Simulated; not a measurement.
**Molecular dynamics of Co2Cu3Ge2Se8**

Input file:

```yaml
crystal:
  lattice:
    - [5.712129, 0.0, 0.0]
    - [0.0, 5.712129, 0.0]
    - [0.0, 0.0, 11.38821]
  atoms:
    - { symbol: Co, position: [0.0, 0.0, 0.5], spin: 1.8 }
    - { symbol: Cu, position: [0.0, 0.0, 0.0] }
    - { symbol: Cu, position: [0.5, 0.0, 0.25] }
    - { symbol: Ge, position: [0.0, 0.5, 0.25] }
    - { symbol: Se, position: [0.2503715, 0.7435575, 0.8785555] }
    - { symbol: Se, position: [0.2435575, 0.2496285, 0.6214445] }
    - { symbol: Se, position: [0.2496285, 0.7564425, 0.3785555] }
    - { symbol: Se, position: [0.2564425, 0.2503715, 0.1214445] }
    - { symbol: Co, position: [0.5, 0.5, 0.0], spin: 1.8 }
    - { symbol: Cu, position: [0.5, 0.5, 0.5] }
    - { symbol: Ge, position: [0.5, 0.0, 0.75] }
    - { symbol: Se, position: [0.7503715, 0.2435575, 0.3785555] }
    - { symbol: Se, position: [0.7435575, 0.7496285, 0.1214445] }
    - { symbol: Se, position: [0.7496285, 0.2564425, 0.8785555] }
    - { symbol: Se, position: [0.7564425, 0.7503715, 0.6214445] }
magnetization:
  spin_polarized: true
basis:
  ecutwfc: 420.0
kpoints:
  mp_grid: { grid: [2, 2, 1] }
hamiltonian:
  xc: pbe
scf:
  occupations: { method: fermi_dirac, width: 0.05 }
  lower_state_search: "off"
md:
  timestep: 3
  n_steps: 170
  ensemble: nvt_langevin
  temperature: 900.0
  initial_velocities: maxwell_boltzmann
  seed: 371815
  friction: 0.005
```

Command:

```bash
$ dft run input.yaml --threads 4 --pin off --max-ram 10240MiB --backend cpu --events-out ev --progress --plain --runs-dir out
```

It starts from an unrelaxed structure (largest force component 0.36 eV/Å).

Output, in part (step lines):

```
md step     0: t =     0.00 fs  T =   840.0 K  F+E_penalty+E_count = -82472.71308915 eV  E_kin = 1.628676 eV  (33 SCF iters)
md step     1: t =     3.00 fs  T =   863.3 K  F+E_penalty+E_count = -82472.70348032 eV  E_kin = 1.673795 eV  (14 SCF iters)
md step     2: t =     6.00 fs  T =   802.9 K  F+E_penalty+E_count = -82472.67397534 eV  E_kin = 1.556671 eV  (15 SCF iters)
md step     3: t =     9.00 fs  T =   803.3 K  F+E_penalty+E_count = -82472.62837866 eV  E_kin = 1.557497 eV  (18 SCF iters)
md step     4: t =    12.00 fs  T =   775.4 K  F+E_penalty+E_count = -82472.56803454 eV  E_kin = 1.503346 eV  (18 SCF iters)
md step     5: t =    15.00 fs  T =   693.9 K  F+E_penalty+E_count = -82472.49670632 eV  E_kin = 1.345393 eV  (18 SCF iters)
md step     6: t =    18.00 fs  T =   625.3 K  F+E_penalty+E_count = -82472.41867573 eV  E_kin = 1.212351 eV  (18 SCF iters)
md step     7: t =    21.00 fs  T =   617.8 K  F+E_penalty+E_count = -82472.33454959 eV  E_kin = 1.197844 eV  (22 SCF iters)
[... lines left out ...]
md step   170: t =   510.00 fs  T =   953.4 K  F+E_penalty+E_count = -82471.65774698 eV  E_kin = 1.848451 eV  (22 SCF iters)
```

The steps, from the saved trajectory:

```csv
time (fs),T (K),potential energy less start (eV)
0,840,0.000
15,694,0.216
30,449,0.624
45,323,0.837
60,396,0.883
75,536,0.880
90,547,0.917
105,518,0.989
120,591,1.074
135,431,1.156
150,641,1.080
165,671,1.148
180,717,1.336
195,597,1.404
210,632,1.374
225,586,1.337
240,672,1.180
255,739,1.036
270,751,1.041
285,681,1.166
300,744,1.342
315,805,1.420
330,956,1.300
345,875,1.267
360,761,1.355
375,736,1.360
390,745,1.466
405,676,1.591
420,600,1.506
435,643,1.417
450,783,1.600
465,690,1.631
480,940,1.217
495,910,0.969
510,953,1.055
```

The run went to its last step. The mean temperature of the second half is 16 % below the set value. A run of 0.51 ps of so small a system gives no equilibrium averages. Limits of this set-up: coarse k mesh, a small cell, in which the defect meets its images, a typed lattice constant that wasn't relaxed here.

Mean squared displacements from the first frame to the last, about the centre of mass: Co 0.03 Å², Cu 0.13 Å², Ge 0.10 Å², Se 0.06 Å².

Last frame:

```xyz
15
Lattice="5.7121 0.0000 0.0000 0.0000 5.7121 0.0000 0.0000 0.0000 11.3882" Properties=species:S:1:pos:R:3
Co 0.347 -0.085 5.663
Cu 0.031 0.057 0.200
Cu 2.776 -0.277 2.796
Ge 0.028 2.833 3.035
Se 1.936 4.322 9.781
Se 1.766 1.122 7.343
Se 1.714 4.082 4.442
Se 1.530 1.385 1.473
Co 2.934 2.803 -0.063
Cu 3.192 2.725 6.130
Ge 3.398 -0.188 8.418
Se 4.496 1.431 4.436
Se 4.355 4.218 1.448
Se 4.536 1.291 10.165
Se 4.702 4.299 6.972
```

Run time: 29 min on 4 threads of Intel(R) Xeon(R) Platinum 8259CL CPU @ 2.50GHz (Skylake/Cascade Lake) (shared host), peak memory 1.6 GiB.
